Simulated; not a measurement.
# Se₂ (quintet): one geometry, many settings, part 2 of 2

Gaussian basis; the settings change from run to run.

### Step 6. BCCD on UHF/def2-SVP

in.yaml reads:

```yaml
crystal:
  periodic: [false, false, false]
  atoms:
    - {symbol: Se, position_ang: [0.000000, 0.000000, 0.000000]}
    - {symbol: Se, position_ang: [0.000000, 0.000000, 2.520600]}
basis:
  gaussian: {orbitals: def2-SVP}
magnetization: {spin_polarized: true, initial_magnetization: 4}
correlation: {method: bccd, electrons: outside_noble_gas}
scf: {lower_state_search: light}
```

Command:

```
dft run in.yaml --threads 1 --pin off --events-out ev --progress --plain --max-ram 2393MiB
```

Output:

```text
Functional definition: HF
  name "HF"
  cite "Fock, Z. Phys. 61, 126 (1930) doi:10.1007/BF01340294"
  parent pbe
  exchange = exact_x
  correlation = 0
614 factors; integrals over basis functions are off by at most 1.0e-3 eV
mean field evaluation 1: about -130587.6815 eV, gradient 5.1e0 eV
mean field evaluation 2: about -130587.6960 eV, gradient 5.1e0 eV
mean field evaluation 4: about -130587.9503 eV, gradient 5.4e-1 eV
mean field evaluation 8: about -130587.9546 eV, gradient 4.6e-4 eV
mean field evaluation 16: about -130587.9763 eV, gradient 1.3e-2 eV
mean field evaluation 32: about -130587.9546 eV, gradient 1.3e-4 eV
mean field evaluation 64: about -130587.9747 eV, gradient 1.7e-1 eV
mean field evaluation 96: about -130587.9546 eV, gradient 6.9e-4 eV
mean field evaluation 128: about -130587.9546 eV, gradient 1.2e-2 eV
mean field evaluation 160: about -130587.9173 eV, gradient 8.6e-1 eV
mean field evaluation 192: about -130586.3504 eV, gradient 2.6e-1 eV
mean field evaluation 224: about -130585.4767 eV, gradient 5.9e0 eV
mean field evaluation 256: about -130586.3520 eV, gradient 3.6e-3 eV
mean field evaluation 288: about -130585.7755 eV, gradient 3.8e-3 eV
mean field evaluation 320: about -130587.9546 eV, gradient 4.7e-4 eV
mean field evaluation 352: about -130586.3520 eV, gradient 3.1e-3 eV
mean field evaluation 384: about -130584.8547 eV, gradient 1.3e-2 eV
mean field evaluation 416: about -130587.9691 eV, gradient 5.6e-1 eV
mean field evaluation 448: about -130587.9546 eV, gradient 3.4e-3 eV
mean field evaluation 480: about -130585.0343 eV, gradient 1.2e1 eV
mean field evaluation 512: about -130586.3520 eV, gradient 1.2e-2 eV
mean field evaluation 544: about -130587.9513 eV, gradient 5.4e-1 eV
mean field evaluation 576: about -130586.3513 eV, gradient 2.5e-1 eV
mean field evaluation 608: about -130584.8448 eV, gradient 7.4e-1 eV
mean field evaluation 640: about -130586.3520 eV, gradient 4.0e-2 eV
mean field evaluation 672: about -130585.7755 eV, gradient 4.3e-2 eV
mean field evaluation 704: about -130586.9628 eV, gradient 9.4e0 eV
mean field evaluation 736: about -130587.9747 eV, gradient 9.1e-2 eV
mean field evaluation 768: about -130587.8765 eV, gradient 1.2e0 eV
mean field evaluation 800: about -130586.7748 eV, gradient 2.1e0 eV
mean field evaluation 832: about -130584.8547 eV, gradient 2.7e-2 eV
mean field evaluation 864: about -130587.9545 eV, gradient 8.5e-2 eV
mean field evaluation 896: about -130585.7754 eV, gradient 3.8e-2 eV
mean field evaluation 928: about -130584.1641 eV, gradient 1.7e0 eV
mean field evaluation 960: about -130585.4077 eV, gradient 6.2e0 eV
mean field evaluation 992: about -130586.3688 eV, gradient 3.7e-2 eV
mean field evaluation 1024: about -130586.3479 eV, gradient 3.5e-1 eV
mean field evaluation 1056: about -130584.1928 eV, gradient 1.1e-2 eV
mean field evaluation 1088: about -130585.2446 eV, gradient 7.1e0 eV
mean field evaluation 1120: about -130586.3688 eV, gradient 3.0e-4 eV
mean field -130587.97632052 eV, -4799.0196140695 hartree, gradient 9.8e-7 eV, S^2 6.017377; 26 other end points of the search recorded, 0 dependent functions left out
determinant -130587.97632052 eV, -4799.0196140695 hartree, with singles and doubles -130593.62054044 eV, -4799.2270353258 hartree
determinant -130587.95460171 eV, -4799.0188159181 hartree, with singles and doubles -130593.63533311 eV, -4799.2275789466 hartree
determinant -130586.91522982 eV, -4798.9806197056 hartree, with singles and doubles -130592.35648694 eV, -4799.1805822167 hartree
determinant -130586.36881124 eV, -4798.9605391933 hartree, with singles and doubles -130592.38054130 eV, -4799.1814661979 hartree
determinant -130586.35200742 eV, -4798.9599216643 hartree, with singles and doubles -130591.51967084 eV, -4799.1498297921 hartree
determinant -130585.77547412 eV, -4798.9387344560 hartree, with singles and doubles -130591.67843374 eV, -4799.1556642212 hartree
determinant -130584.85473515 eV, -4798.9048979232 hartree, with singles and doubles -130590.10377768 eV, -4799.0977966782 hartree
determinant -130587.97632052 eV, -4799.0196140695 hartree, with singles and doubles -130593.62267684 eV, -4799.2271138371 hartree
determinant -130587.95460171 eV, -4799.0188159181 hartree, with singles and doubles -130593.63529764 eV, -4799.2275776430 hartree
28 core orbitals not correlated: weight in the atoms' cores, before any rotation towards them, 1.000 or more for the frozen orbitals, at most 0.000 for the correlated occupied ones
reference -130587.95460158 eV, -4799.0188159133 hartree; 8, 4 occupied and 28, 32 virtual orbitals, 614 factors
second order -4.94605143 eV of doubles, -0.00000000 eV of singles
cycle   1  -5.67524831 eV  change    5.4e-3 eV  update   2.5e-3
cycle   2  -5.67476743 eV  change    4.8e-4 eV  update   5.1e-4
cycle   3  -5.67465919 eV  change    1.1e-4 eV  update   2.1e-4
cycle   4  -5.67475310 eV  change   -9.4e-5 eV  update   6.3e-5
cycle   5  -5.67476365 eV  change   -1.1e-5 eV  update   1.6e-5
cycle   6  -5.67476156 eV  change    2.1e-6 eV  update   4.4e-6
WARN: these amplitudes may be one of several solutions (largest doubles amplitude 0.13, level shift 0.97 eV)
Total energy: -130593.62936314 eV, -4799.2273595539 hartree
```

Run time: 23 s. Hardware: 1 thread of INTEL XEON PLATINUM 8581C at 2.30GHz, shared host.

From the report: ⟨S²⟩ of the determinant 6.020 (pure quintet: 6.00); correlation -5.6748 eV; largest double amplitude 0.13. The report flags that the cluster equations may have other roots.

### Step 7. BCCD(T) on UHF/aug-cc-pVDZ

in.yaml reads:

```yaml
crystal:
  periodic: [false, false, false]
  atoms:
    - {symbol: Se, position_ang: [0.000000, 0.000000, 0.000000]}
    - {symbol: Se, position_ang: [0.000000, 0.000000, 2.520600]}
basis:
  gaussian: {orbitals: aug-cc-pVDZ}
magnetization: {spin_polarized: true, initial_magnetization: 4}
correlation: {method: bccd_t, electrons: outside_noble_gas}
output: {forces: true}
```

The command is unchanged.

Output:

```text
Functional definition: HF
  name "HF"
  cite "Fock, Z. Phys. 61, 126 (1930) doi:10.1007/BF01340294"
  parent pbe
  exchange = exact_x
  correlation = 0
818 factors; integrals over basis functions are off by at most 7.8e-4 eV
mean field evaluation 1: about -130602.4020 eV, gradient 5.1e0 eV
mean field evaluation 2: about -130602.4021 eV, gradient 5.1e0 eV
mean field evaluation 4: about -130602.7079 eV, gradient 6.3e-1 eV
mean field evaluation 8: about -130602.7141 eV, gradient 4.4e-2 eV
mean field evaluation 16: about -130602.7142 eV, gradient 5.9e-6 eV
mean field evaluation 32: about -130602.7142 eV, gradient 1.0e-2 eV
mean field evaluation 64: about -130602.7238 eV, gradient 7.5e-2 eV
mean field evaluation 96: about -130602.6793 eV, gradient 1.2e0 eV
mean field evaluation 128: about -130601.0425 eV, gradient 5.1e-2 eV
mean field evaluation 160: about -130601.0402 eV, gradient 3.3e-1 eV
mean field evaluation 192: about -130602.7142 eV, gradient 1.0e-2 eV
mean field evaluation 224: about -130600.4809 eV, gradient 2.0e0 eV
mean field evaluation 256: about -130602.7140 eV, gradient 3.0e-3 eV
mean field evaluation 288: about -130600.9020 eV, gradient 3.0e0 eV
mean field evaluation 320: about -130599.6527 eV, gradient 9.4e-1 eV
mean field -130602.72477442 eV, -4799.5616097535 hartree, gradient 2.0e-6 eV, S^2 6.030074; 16 other end points of the search recorded, 0 dependent functions left out
determinant -130602.72477442 eV, -4799.5616097535 hartree, with singles and doubles -130608.53430311 eV, -4799.7751059953 hartree
determinant -130602.71415396 eV, -4799.5612194588 hartree, with singles and doubles -130608.54726713 eV, -4799.7755824139 hartree
determinant -130601.63784801 eV, -4799.5216659448 hartree, with singles and doubles -130607.27399338 eV, -4799.7287904668 hartree
determinant -130601.19473293 eV, -4799.5053817658 hartree, with singles and doubles -130607.32194084 eV, -4799.7305525034 hartree
determinant -130601.04250196 eV, -4799.4997873809 hartree, with singles and doubles -130606.34982384 eV, -4799.6948278625 hartree
determinant -130600.52325230 eV, -4799.4807053080 hartree, with singles and doubles -130606.58935930 eV, -4799.7036306285 hartree
determinant -130599.69458771 eV, -4799.4502524459 hartree, with singles and doubles -130605.09653546 eV, -4799.6487703641 hartree
determinant -130602.72477442 eV, -4799.5616097535 hartree, with singles and doubles -130608.53774230 eV, -4799.7752323830 hartree
determinant -130602.71415396 eV, -4799.5612194588 hartree, with singles and doubles -130608.54726572 eV, -4799.7755823624 hartree
28 core orbitals not correlated: weight in the atoms' cores, before any rotation towards them, 1.000 or more for the frozen orbitals, at most 0.000 for the correlated occupied ones
reference -130602.71415396 eV, -4799.5612194587 hartree; 8, 4 occupied and 36, 40 virtual orbitals, 818 factors
second order -5.07057861 eV of doubles, -0.00000000 eV of singles
cycle   1  -5.82380453 eV  change    9.3e-3 eV  update   3.1e-3
cycle   2  -5.82440975 eV  change   -6.1e-4 eV  update   6.8e-4
cycle   3  -5.82409705 eV  change    3.1e-4 eV  update   3.2e-4
cycle   4  -5.82416622 eV  change   -6.9e-5 eV  update   9.6e-5
cycle   5  -5.82419657 eV  change   -3.0e-5 eV  update   2.6e-5
cycle   6  -5.82419677 eV  change   -2.0e-7 eV  update   8.2e-6
cycle   7  -5.82419575 eV  change    1.0e-6 eV  update   2.4e-6
cycle   8  -5.82419596 eV  change   -2.1e-7 eV  update   8.1e-7
perturbative correction -0.21319667 eV, -0.0078348330 hartree
the calculation of the forces begins
Total energy: -130608.75154659 eV, -4799.7830895456 hartree
Atom 0 at     0.000000     0.000000     0.000000 Å, force    -0.000000    -0.000000    -2.720769 eV/Å
Atom 1 at     0.000000     0.000000     2.520600 Å, force    -0.000000     0.000000     2.720769 eV/Å
Dipole moment:     0.000000     0.000000    -0.000000 e Å
```

Wall time 28 s (1 thread of INTEL XEON PLATINUM 8581C at 2.30GHz, shared host); peak memory 0.34 GiB.

From the report: ⟨S²⟩ of the determinant 6.038 (pure quintet: 6.00); correlation -6.0374 eV; largest double amplitude 0.08.

### Step 8. The runs in one table

Where basis and cores are those of an earlier UCCSDT(Q)/aug-cc-pVDZ run (-130608.8019 eV), and the records show the same count of frozen orbitals and kind of state, the miss against it is given; a blank cell means that this couldn't be shown. † marks a result that the program doubts.

| level | correlated | functions | energy (eV) | from UCCSDT(Q) (meV) | time |
| --- | --- | --- | --- | --- | --- |
| CCSD(T) on ROHF/aug-cc-pVDZ † | outside noble gas | 72 | -130608.7376 | 64.3 | 2 s |
| NEVPT4(SD)(6,5)/cc-pVDZ † | outside noble gas | 54 | -130607.9381 |  | 7 s |
| BCCD/6-31G* (on B3LYP orbitals) † | outside noble gas | 70 | -130592.9728 |  | 3.8 s |
| BCCD on ROHF/cc-pVDZ † | outside noble gas | 54 | -130607.9754 |  | 12 s |
| BCCD on UHF/def2-SVP † | outside noble gas | 64 | -130593.6294 |  | 23 s |
| BCCD(T) on UHF/aug-cc-pVDZ | outside noble gas | 72 | -130608.7515 | 50.3 | 28 s |

### Step 9. Results

The summary covers parts 1 to 2.

| quantity | value |
| --- | --- |
| runs | 6 |
| quickest | CCSD(T) on ROHF/aug-cc-pVDZ †, 2 s |
| slowest | BCCD(T) on UHF/aug-cc-pVDZ, 28 s |

Total energies in different bases, with other cores or another treatment of relativity can't be set against each other. «valence» and «outside noble gas» are the program's key words; the logs give how many orbitals each freezes, and for Ga to Kr the 3d shell needn't follow the word's plain sense. BCCD(T) on UHF/aug-cc-pVDZ took 14 times as long as CCSD(T) on ROHF/aug-cc-pVDZ †; the jobs differ in more than the method. Among the correlated runs with a miss given, it spans +50 to +64 meV.

Hardware used for the timed runs behind this: one thread of Intel Xeon Platinum 8581C. The machines were shared, and the program was a development build.
